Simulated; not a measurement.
# TiO2: interstitial Si, part 4 of 4

What does interstitial Si do to the electrons of TiO2 (Pbcn host)? The defect is relaxed in a supercell and its densities are compared with the perfect crystal's.

DFT PBE, scalar-relativistic, plane waves, PAW. The steps go on from the part before.

### 6 Charge state +1 at the neutral geometry

A uniform background compensates the charge; no finite-size correction is applied.

File input.yaml:

```yaml
crystal:
  lattice:
    - [-4.515, 5.497, 4.939]
    - [4.515, -5.497, 4.939]
    - [4.515, 5.497, -4.939]
  atoms:
    - { symbol: Ti, position: [0.2171558233, 0.1683743872, 0.11010302], spin: -0.14 }
    - { symbol: Ti, position: [0.7024867959, 0.6157177357, 0.0819649726], spin: -0.23 }
    - { symbol: Ti, position: [0.6932664273, 0.1160298886, 0.5648929484], spin: -0.12 }
    - { symbol: Ti, position: [0.2188152234, 0.6275645204, 0.5751180341], spin: -0.11 }
    - { symbol: Ti, position: [0.0431398063, 0.1366936159, 0.4160188209], spin: -0.15 }
    - { symbol: Ti, position: [0.5540624525, 0.6368180215, 0.4262933189], spin: -0.11 }
    - { symbol: Ti, position: [0.5329945312, 0.1235910287, 0.9105398223], spin: -0.12 }
    - { symbol: Ti, position: [0.0601255256, 0.5651185122, 0.941531826], spin: -0.27 }
    - { symbol: Ti, position: [0.7824788847, 0.3692817971, 0.4073569382], spin: -0.1 }
    - { symbol: Ti, position: [0.2899866135, 0.8851084856, 0.4269991955], spin: -0.15 }
    - { symbol: Ti, position: [0.3004067721, 0.3627803313, 0.9132032129], spin: -0.22 }
    - { symbol: Ti, position: [0.7663452174, 0.8778299608, 0.9257788887], spin: -0.11 }
    - { symbol: Ti, position: [0.9473529998, 0.3622198866, 0.0901391193], spin: -0.31 }
    - { symbol: Ti, position: [0.4558643322, 0.8799633554, 0.0802130382], spin: -0.16 }
    - { symbol: Ti, position: [0.4593117307, 0.3742870064, 0.5853224048], spin: -0.11 }
    - { symbol: Ti, position: [0.9532775745, 0.8772742912, 0.5513216704], spin: -0.19 }
    - { symbol: O, position: [0.4117733439, 0.3528303709, 0.3343304251] }
    - { symbol: O, position: [0.9075559262, 0.8474087967, 0.3131193826] }
    - { symbol: O, position: [0.881158366, 0.308814539, 0.8189596075] }
    - { symbol: O, position: [0.3979368844, 0.8420187418, 0.8260070871] }
    - { symbol: O, position: [0.0116453641, 0.0797008962, 0.1681373024] }
    - { symbol: O, position: [0.5244267158, 0.5697989253, 0.1764217749] }
    - { symbol: O, position: [0.5121570384, 0.0744839758, 0.6721131528] }
    - { symbol: O, position: [0.0177959387, 0.578775279, 0.6865061624], spin: 0.2 }
    - { symbol: O, position: [0.8481163963, 0.1776300322, 0.4446285233] }
    - { symbol: O, position: [0.3544110962, 0.678470259, 0.4443044115] }
    - { symbol: O, position: [0.3424129487, 0.1680342032, 0.9447191697] }
    - { symbol: O, position: [0.8695716794, 0.6758174146, 0.9230518089] }
    - { symbol: O, position: [0.7310810925, 0.4015994885, 0.05955648] }
    - { symbol: O, position: [0.2087860417, 0.8958116022, 0.0319280258] }
    - { symbol: O, position: [0.2362906653, 0.4104097446, 0.5587409652] }
    - { symbol: O, position: [0.7324159785, 0.907703538, 0.549323431] }
    - { symbol: O, position: [0.5912890441, 0.1552706385, 0.1737047798] }
    - { symbol: O, position: [0.0923650292, 0.6517509914, 0.189387061] }
    - { symbol: O, position: [0.1035912468, 0.1604910814, 0.67241497] }
    - { symbol: O, position: [0.6005882871, 0.6600902846, 0.6780892984] }
    - { symbol: O, position: [0.9835605814, 0.4253468551, 0.3395661748] }
    - { symbol: O, position: [0.4658752694, 0.9210029638, 0.3168976565] }
    - { symbol: O, position: [0.4936867594, 0.4279235565, 0.8271743651] }
    - { symbol: O, position: [0.9745037265, 0.9249082489, 0.8174139956], spin: 0.2 }
    - { symbol: O, position: [0.1519748592, 0.3319701958, 0.0587065344] }
    - { symbol: O, position: [0.646499642, 0.8223171872, 0.0650585832] }
    - { symbol: O, position: [0.6514435026, 0.3258570956, 0.556253132] }
    - { symbol: O, position: [0.148079137, 0.8233689496, 0.5626570333] }
    - { symbol: O, position: [0.2663604396, 0.0972988125, 0.4378222369] }
    - { symbol: O, position: [0.7757778673, 0.5997916695, 0.4520555017] }
    - { symbol: O, position: [0.7525163913, 0.0860395471, 0.942418633] }
    - { symbol: O, position: [0.2803540346, 0.5901807452, 0.9432489666] }
    - { symbol: Si, position: [0.0112261212, 0.7680943818, 0.844489345], spin: 0.2 }
magnetization:
  spin_polarized: true
total_charge: 1
basis:
  ecutwfc: 420
  fft_grid_basis: typed
kpoints:
  mp_grid: { grid: [2, 2, 2] }
hamiltonian:
  xc: pbe
  pseudopotentials: { kind: paw }
scf:
  occupations: { method: gaussian, width: 0.05 }
output:
  forces: true
  stress: false
  eigenvalues: true
  bader: true
  write_density: true
  volumetric_format: npy
  populations: true
```

Launch:

```sh
$ dft run input.yaml --threads 4 --pin off --max-ram 10240MiB --backend cpu --events-out ev --progress --plain --runs-dir out
```

What it wrote:

```text
Warning: RAYON_NUM_THREADS=4 ignored (pool sized by the plan → 4); use --threads N
[... 10 set-up lines as earlier in the session ...]
Crystal: 49 atoms, lattice volume = 490.323 Å³
Basis set: ecut = 420 eV, 9621 PW (Γ), exchange–correlation on 120×120×120 points (8 copies of the dense FFT grid, shifted against one another)
Bands: 245, of which v1, the nominal top of the filled ones, is band 194 counted from 1 (193 counted from 0)
[... 2 set-up lines as earlier in the session ...]
Magnetic group: BNS 1.1 (UNI 1), of the structure as read, at distance tolerance 7.9e-5 Å
k-points: 8
[... 8 set-up lines as earlier in the session ...]
Starting moments: Σ|m| = 3.2 μB on 19 of 49 sites
[... 2 set-up lines as earlier in the session ...]
SCF iter   1: F=—  HF=-58863.926243 eV  |F-HF|=—  |Δ(HF+E_count)|=         —  Δρ=3.69e-2 (↑3.68e-2 ↓3.69e-2)  dr2=2.91e1  dr2_m=2.01e-1  M=-2.521 μB ∫|m|=2.806 μB  β_m=0.30  ethr=3.10e-3  ⟨swp⟩=6.0  Hψ=14169  notcnv=0  defer=23
Mixer restart at iter 1: flushing history
preconditioner: auto → Kerker (q_TF=auto, 2.623 Å⁻¹)  [metal: Δε(μ)=0.016 eV  Ē_g=10.343 eV  σ=0.050 eV  W_gap=0.18  n_scr=154 (ndim 8)  ℏωp=27.0 eV  f_vac=0.000  D(μ)=18.84/eV (n_scr^D=154)]
spin=Collinear: Kerker preconditioning applied to the charge; magnetization (m = ρ↑ − ρ↓) channel mixes plain (no charge-response kernel on spin).
SCF iter   2: F=—  HF=-58860.255471 eV  |F-HF|=—  |Δ(HF+E_count)|=    3.67e0  Δρ=2.47e-2 (↑2.39e-2 ↓2.47e-2)  dr2=1.30e1  dr2_m=9.78e-2  M=-2.607 μB ∫|m|=2.898 μB  β_m=0.51  ethr=3.10e-3  ⟨swp⟩=3.0  Hψ=6700  notcnv=0  defer=580
[... 13 lines left out ...]
SCF iter  16: F=—  HF=-58863.799254 eV  |F-HF|=—  |Δ(HF+E_count)|=   8.56e-9  Δρ=1.59e-6 (↑1.18e-6 ↓1.59e-6)  dr2=5.10e-8  dr2_m=1.43e-9  M=-2.919 μB ∫|m|=3.325 μB  β_m=0.83  ethr=7.23e-11  ⟨swp⟩=2.0  Hψ=5863  notcnv=0  defer=590
SCF iter  17: F=—  HF=-58863.799254 eV  |F-HF|=—  |Δ(HF+E_count)|=   8.09e-9  Δρ=8.58e-7 (↑6.30e-7 ↓8.58e-7)  dr2=2.09e-8  dr2_m=4.05e-10  M=-2.919 μB ∫|m|=3.325 μB  β_m=0.91  ethr=1.32e-11  ⟨swp⟩=2.0  Hψ=6423  notcnv=0  defer=590
SCF iter  18: F=-58863.799254 eV  HF=-58863.799254 eV  |F-HF|=8.28e-9  |Δ(HF+E_count)|=  6.40e-10  Δρ=9.16e-7 (↑4.90e-7 ↓9.16e-7)  dr2=1.13e-8  dr2_m=5.80e-10  M=-2.919 μB ∫|m|=3.325 μB  ethr=5.40e-12  ⟨swp⟩=8.3  Hψ=16508  notcnv=0
SCF 1 converged in 18 iterations: F = -58863.799254 eV  dr2 = 1.13e-8
SCF converged after 18 iterations
Magnetization: -2.9192 μB (192.0404 up, 194.9596 down)
Absolute magnetization: 3.3285 μB (∫|ρ↑−ρ↓|, with the PAW one-centre terms)
Spin contamination: 0.0098 ħ² per cell (⟨S²⟩ above its minimum at these occupations)
Per-site moments (μB) at R_I (Å): [(-0.10225320882412328, 0.7354887522797606), (-0.1773361456337332, 0.7770392279900542), (-0.08087102917062292, 0.7838775758230188), (-0.07614331141507566, 0.7680910878644802), (-0.1009219158571876, 0.7761440744627673), (-0.07211359861086417, 0.7795199804861702), (-0.08686693794911206, 0.7691712470968407), (-0.24619544813809072, 0.7449859246479139), (-0.07245969260927115, 0.7608283408899772), (-0.09977081463977437, 0.7761520604731162), (-0.17324118327958496, 0.7740145034013143), (-0.07832731666089628, 0.7386799784102116), (-0.2808900623452917, 0.7829175623382553), (-0.11702799409897413, 0.7804467840721451), (-0.08417134133940633, 0.767775395873158), (-0.13793880418475934, 0.7828178422270284), (0.005581910819832178, 0.7354887522797606), (0.006954931479445753, 0.7830156638798396), (0.0029936997136553885, 0.7449859246479139), (0.0030651305272995804, 0.7794701293235483), (0.006835347192902386, 0.7867449324456461), (0.005674158646082611, 0.7786510106809892), (0.005694875659405592, 0.7691712470968407), (-0.0015610663426353832, 0.6665582087818583), (0.004551144684006952, 0.7761440744627673), (0.002753572570590758, 0.7680910878644802), (0.00541778825367439, 0.7705478253868892), (8.015661513209764e-5, 0.6829985878922756), (0.009581984343510786, 0.7770392279900542), (-0.0009683211694066238, 0.6834997368918022), (0.005730271111703153, 0.7764819776658516), (0.004720556881844213, 0.7795199804861702), (0.005443626943680246, 0.7608283408899772), (-0.0004150381249932829, 0.7605065373830796), (0.00953335409572766, 0.7740145034013143), (0.003208853795134833, 0.7648419907143694), (0.0028901411738391286, 0.7829175623382553), (0.004813985799373528, 0.7804467840721451), (0.00458351579689497, 0.767775395873158), (0.0008067047063804632, 0.6604930374425512), (0.0007739943018028234, 0.778393188443141), (0.0033740513101978955, 0.7639349985810191), (0.0045875689788891835, 0.7784947478725713), (0.008223185685486748, 0.7828178422270284), (0.005427281693717262, 0.7761520604731162), (0.005637733928678793, 0.7741943570440408), (0.0064295388711713974, 0.7386799784102116), (0.010773829360976747, 0.7585296153815547), (-0.0014284158235499385, 0.6604930374425512)]
Free energy (F): -58863.799254 eV
Harris-Foulkes:  -58863.799254 eV  (|F-HF|=8.28e-9)
Internal energy: -58863.780728 eV  (E = F + TS)
E sigma→0 (E₀):  -58863.789991 eV
Entropy (-TS):   -0.018527 eV (-0.378 meV/atom)
Fermi energy:    12.200061 eV
--- Per-component energies (eV) ---
  E_band       = -2816.183886
  E_kinetic    = 10053.777393
  E_local      = -23851.999745  (includes V_loc(G=0)·N_el)
  E_nonlocal   = 1614.500631
  E_hartree    = 9118.584875
  E_xc         = -3999.002357
  E_vxc        = -5042.420496  (∫ρ·V_xc dr)
  E_paw        = -22302.010556  (= ΣΔE_a)
  E_vpaw       = -3827.290738  (= ΣTr[D̂ρ^β])
  E_aug_tail   = 0.080892  (compensation charges beyond the density's cutoff)
  E_ewald      = -29497.711860
  E_smearing   = -0.018527  (= −TS)
  E_closure    = -0.000000  (closes the sum)
  E_deformation_potential = 19.755364  (in the stress; not in F)
  Σ components = -58863.799254   (vs F -58863.799254, Δ=0.00e0)
--- Forces (eV/Å), atoms counted from 1 ---
  atom   1  Ti    -0.01626762     0.06082342    -0.10349551
  atom   2  Ti    -0.03519329     0.06658650    -0.11794094
  atom   3  Ti     0.05899165     0.07466619     0.10093688
  atom   4  Ti    -0.03058606     0.06258118    -0.10124597
  atom   5  Ti     0.03147015    -0.10087906     0.12742043
  atom   6  Ti     0.09928372    -0.01926179    -0.01338453
  atom   7  Ti    -0.07643500     0.00747571    -0.05361119
  atom   8  Ti     0.01331368    -0.02690089    -0.03596895
  atom   9  Ti     0.03919800     0.03816969     0.03482296
  atom  10  Ti    -0.01839179    -0.13938142     0.03133047
  atom  11  Ti    -0.06071955    -0.11000099     0.02263754
  atom  12  Ti    -0.02038759    -0.09317091     0.10942392
  atom  13  Ti     0.02675546     0.09756837    -0.07427730
  atom  14  Ti     0.02454683    -0.01275189    -0.03394093
  atom  15  Ti    -0.02868610     0.06600760     0.06225936
  atom  16  Ti     0.00284551     0.13520986    -0.02665352
  atom  17  O      0.02017100    -0.03549284     0.02437323
  atom  18  O      0.06392079     0.02846700    -0.05990674
  atom  19  O      0.03551275    -0.00780633     0.03853513
  atom  20  O      0.07121755     0.03013458     0.05174985
  atom  21  O      0.04115071     0.06757351     0.02385773
  atom  22  O     -0.07644010     0.02984712     0.14365585
  atom  23  O     -0.03053465    -0.04992806    -0.01282087
  atom  24  O     -0.05361587     0.00400120    -0.00183736
  atom  25  O     -0.00038631     0.02208502    -0.05592404
  atom  26  O      0.02830759     0.03525080    -0.07008116
  atom  27  O      0.08715033    -0.06973081     0.06837294
  atom  28  O      0.04572914     0.00556755    -0.07239276
  atom  29  O      0.05624280    -0.05918817     0.02311097
  atom  30  O      0.02264764     0.06204078     0.04448206
  atom  31  O     -0.03823477    -0.02718487    -0.03435448
  atom  32  O     -0.11509148     0.00476262    -0.03926034
  atom  33  O     -0.05092106    -0.02927033    -0.04132108
  atom  34  O     -0.01787954    -0.00951122     0.00456769
  atom  35  O     -0.02567456     0.00816097    -0.05413750
  atom  36  O     -0.04720088    -0.06535227    -0.03719798
  atom  37  O     -0.01178600    -0.03675702     0.00006437
  atom  38  O      0.04306008     0.05278374     0.02278706
  atom  39  O      0.08215290     0.03981264    -0.10310849
  atom  40  O      0.03908692    -0.05284523     0.01772771
  atom  41  O     -0.09114138     0.08202196     0.05185041
  atom  42  O     -0.02739109    -0.00221513     0.02198133
  atom  43  O     -0.02553309     0.00359578    -0.05271324
  atom  44  O     -0.00799487    -0.06230773     0.09554114
  atom  45  O     -0.01546518     0.06291616    -0.01480311
  atom  46  O      0.04541689    -0.08689099     0.05300991
  atom  47  O      0.00479337    -0.00277812    -0.00521242
  atom  48  O     -0.01314983     0.03800092    -0.02679239
  atom  49  Si    -0.04785198    -0.08649446     0.06787864
  max |Σ_I F_I| component: 1.03e-5 eV/Å
--- Band table (eV; the first three rows and the last of 16) ---
[... 4 lines left out ...]
--- Löwdin populations: 49 sites ---
  site symbol       q [e]    m [muB]
     0     Ti     10.6827    -0.1657
     1     Ti     10.6669    -0.2691
     2     Ti     10.6427    -0.1195
     3     Ti     10.6509    -0.1175
     4     Ti     10.6528    -0.1561
     5     Ti     10.6463    -0.1090
     6     Ti     10.6500    -0.1321
     7     Ti     10.7828    -0.3972
     8     Ti     10.6510    -0.1127
     9     Ti     10.6592    -0.1530
    10     Ti     10.6855    -0.2695
    11     Ti     10.6808    -0.1269
    12     Ti     10.7226    -0.4343
    13     Ti     10.6495    -0.1772
    14     Ti     10.6511    -0.1303
    15     Ti     10.6796    -0.2111
    16      O      6.5980     0.0070
    17      O      6.6090     0.0103
    18      O      6.5692     0.0068
    19      O      6.6402     0.0042
    20      O      6.6563     0.0092
    21      O      6.6099     0.0079
    22      O      6.6225     0.0072
    23      O      6.7498    -0.0029
    24      O      6.6320     0.0059
    25      O      6.6117     0.0040
    26      O      6.6137     0.0080
    27      O      6.7687    -0.0012
    28      O      6.6281     0.0126
    29      O      6.7519    -0.0023
    30      O      6.6290     0.0074
    31      O      6.6179     0.0063
    32      O      6.6117     0.0072
    33      O      6.5901     0.0018
    34      O      6.6264     0.0128
    35      O      6.6383     0.0041
    36      O      6.6325     0.0062
    37      O      6.6377     0.0063
    38      O      6.6192     0.0070
    39      O      6.7435     0.0005
    40      O      6.6194     0.0032
    41      O      6.5996     0.0054
    42      O      6.6273     0.0057
    43      O      6.6462     0.0109
    44      O      6.6331     0.0071
    45      O      6.6461     0.0073
    46      O      6.5781     0.0085
    47      O      6.6074     0.0145
    48     Si      2.4569    -0.0055
  spilling = 0.003681 (of n_electrons = 387.000000)
--- Bader charges: 49 sites ---
  site symbol  charge [e]  shift [e]    m [muB]
     0     Ti      2.1992     0.0057    -0.1441
     1     Ti      2.2139     0.0042    -0.2359
     2     Ti      2.2690     0.0041    -0.1045
     3     Ti      2.2559     0.0046    -0.1016
     4     Ti      2.2492     0.0040    -0.1340
     5     Ti      2.2660     0.0042    -0.0944
     6     Ti      2.2538     0.0044    -0.1153
     7     Ti      2.0296     0.0060    -0.3529
     8     Ti      2.2539     0.0048    -0.0976
     9     Ti      2.2472     0.0040    -0.1320
    10     Ti      2.2082     0.0037    -0.2317
    11     Ti      2.2093     0.0061    -0.1095
    12     Ti      2.1478     0.0036    -0.3777
    13     Ti      2.2509     0.0042    -0.1533
    14     Ti      2.2618     0.0044    -0.1123
    15     Ti      2.2192     0.0041    -0.1816
    16      O     -1.1246     0.0037    -0.0018
    17      O     -1.1402     0.0025    -0.0089
    18      O     -1.1018     0.0036    -0.0235
    19      O     -1.1473     0.0022    -0.0050
    20      O     -1.1650     0.0020    -0.0025
    21      O     -1.1240     0.0025    -0.0066
    22      O     -1.1372     0.0024    -0.0026
    23      O     -1.4849     0.0028    -0.0128
    24      O     -1.1377     0.0023    -0.0021
    25      O     -1.1237     0.0026    -0.0050
    26      O     -1.1384     0.0026    -0.0079
    27      O     -1.4731     0.0029    -0.0125
    28      O     -1.1424     0.0023    -0.0021
    29      O     -1.4548     0.0027    -0.0128
    30      O     -1.1371     0.0024    -0.0016
    31      O     -1.1325     0.0025    -0.0028
    32      O     -1.1291     0.0028    -0.0034
    33      O     -1.1301     0.0031    -0.0297
    34      O     -1.1386     0.0023    -0.0032
    35      O     -1.1431     0.0023    -0.0025
    36      O     -1.1496     0.0025    -0.0125
    37      O     -1.1464     0.0021    -0.0049
    38      O     -1.1437     0.0026    -0.0119
    39      O     -1.4964     0.0027    -0.0056
    40      O     -1.1515     0.0025    -0.0199
    41      O     -1.1268     0.0030    -0.0089
    42      O     -1.1337     0.0023    -0.0011
    43      O     -1.1546     0.0020    -0.0021
    44      O     -1.1402     0.0023    -0.0028
    45      O     -1.1549     0.0021    -0.0041
    46      O     -1.1101     0.0039    -0.0093
    47      O     -1.1386     0.0030    -0.0042
    48     Si      3.2171     0.0107    -0.0038
  estimated error of the sums over rays = 6.7e-4 e
```

It took 2.7 min on 4 threads of Intel Xeon 6975P-C (Granite Rapids), shared host; peak memory 3.6 GiB.

Spin density, up less down.

Spin density, up less down in a lattice plane of the grid's cell (edges 8.66 and 8.66 Å, at 0.011 of the third edge), which holds O and Si.

Ten even steps from ' ' (-178.71 × 10⁻³ e/Å³) to '@' (12.53 × 10⁻³ e/Å³):
```
@@@@@@@@@@@@@@@@@@%%##++::--**##%%%%@@@@@@@@@@@@
@@@@@@@@@@@@@@@@@@@@%%%%....--++##%%@@@@@@@@@@@@
@@@@@@@@@@@@@@@@@@@@%%--  %%####%%@@@@@@@@@@@@@@
@@@@@@@@@@@@@@@@@@@@%%##%%@@@@@@@@@@@@@@@@@@@@@@
@@@@@@@@@@@@@@@@@@@@%%%%@@@@@@@@@@@@@@@@@@@@@@@@
%%@@@@@@@@@@@@@@@@@@@@@@@@@@@@@@@@@@@@@@@@@@@@%%
%%@@@@@@@@@@@@@@@@@@@@@@@@@@@@@@@@@@@@@@@@%%##**
@@@@@@@@@@@@@@@@@@@@@@@@@@@@@@@@@@@@@@%%##**==**
%%@@@@@@@@@@%%@@@@@@@@@@@@@@@@@@@@@@@@%%####++##
@@@@%%%%%%##%%@@@@@@@@@@@@@@@@@@@@@@@@%%%%**##%%
@@%%**++**##@@@@@@@@@@@@@@@@@@@@@@@@@@@@%%%%@@@@
@@%%++==##%%@@@@@@@@@@@@%%@@@@@@@@@@@@@@@@@@@@@@
%%++==####%%@@@@@@@@@@@@@@@@@@@@@@@@@@@@@@@@@@@@
%%##%%@@@@@@@@@@@@@@@@@@@@@@@@@@@@@@@@@@@@@@@@%%
%%@@@@@@@@@@@@@@@@@@@@%%##%%%%@@@@@@@@@@@@@@@@@@
@@@@@@@@@@@@@@@@@@%%++::**%%@@@@@@@@@@@@@@@@@@@@
@@@@@@@@@@@@@@@@%%**  ++@@@@@@@@@@@@@@@@@@@@@@@@
@@@@@@@@@@@@@@@@%%==  ++%%@@@@@@@@@@@@@@@@@@@@@@
@@@@@@@@@@@@@@%%##..  ++##%%@@%%@@@@@@@@@@@@@@@@
@@@@@@@@@@@@@@%%%%##**++++##%%%%@@@@@@@@@@@@@@@@
```
Columns run along the first of these edges and rows up along the second, over one cell in 24 and 20 even steps from the bottom left corner. Atoms in the plane (fractional): O at (0.08, 0.17), O at (0.58, 0.69), Si at (0.77, 0.84).

How large is the moment, and where does it sit?

- The supercell carries 2.9 μB.
- The unpaired spin is spread through the supercell, as for a shallow or band-like state: about 30 % lies on the atoms within 3.2 Å of the site, which are 30 % of all atoms.

Change of density from the neutral defect, for each electron.

Change of density from the neutral defect, for each electron in a lattice plane of the grid's cell (edges 8.66 and 8.66 Å, at 0.011 of the third edge), which holds O and Si.

Ten even steps from '0' (-21.38 × 10⁻³ e/Å³) to '9' (3.36 × 10⁻³ e/Å³):
```
888888888877647677777888
788888888888753467788777
788888888887577777888776
888888888877888888887866
888888888888887777778888
788777888888766888888888
888777888888865788877863
987788888888878888765606
888888778888888888766968
877786778888888888777677
861266788887788888887788
896467888776678888888778
720877887765688888887777
547988887777888888887777
788778888888788888888887
765678888765777778888888
666678876657887778888887
777788877667887788888887
778888776567887788888888
888888777887765788888888
```
Columns run along the first of these edges and rows up along the second, over one cell in 24 and 20 even steps from the bottom left corner. Atoms in the plane (fractional): O at (0.08, 0.17), O at (0.58, 0.69), Si at (0.77, 0.84).

Where does the charge come from or go?

The hole is spread through the supercell, as for a shallow or band-like state: about 30 % lies on the atoms within 3.2 Å of the site, which are 30 % of all atoms. The moment goes from 3.8 to 2.9 μB.

### 7 Summary of results

This closing draws on all 4 parts.

| quantity | value |
| --- | --- |
| gap of the perfect supercell on its mesh | 2.48 eV |
| neutral defect | moment 3.81 μB, largest force 0.03 eV/Å |
| charge +1 | moment 2.92 μB, largest force 0.17 eV/Å |

What this shows: The supercell carries 3.8 μB. The unpaired spin is spread through the supercell, as for a shallow or band-like state: about 30 % lies on the atoms within 3.2 Å of the site, which are 30 % of all atoms. The state is spread through the supercell, as for a shallow or band-like state: about 25 % lies on the atoms within 3.2 Å of the site, which are 30 % of all atoms. Its character is Ti 3d (90 %). The supercell carries 2.9 μB. The hole is spread through the supercell, as for a shallow or band-like state: about 30 % lies on the atoms within 3.2 Å of the site, which are 30 % of all atoms. The moment goes from 3.8 to 2.9 μB. In a cell this small the defect feels its images, so levels broaden into bands. A semilocal functional narrows the host's gap and tends to spread defect states.
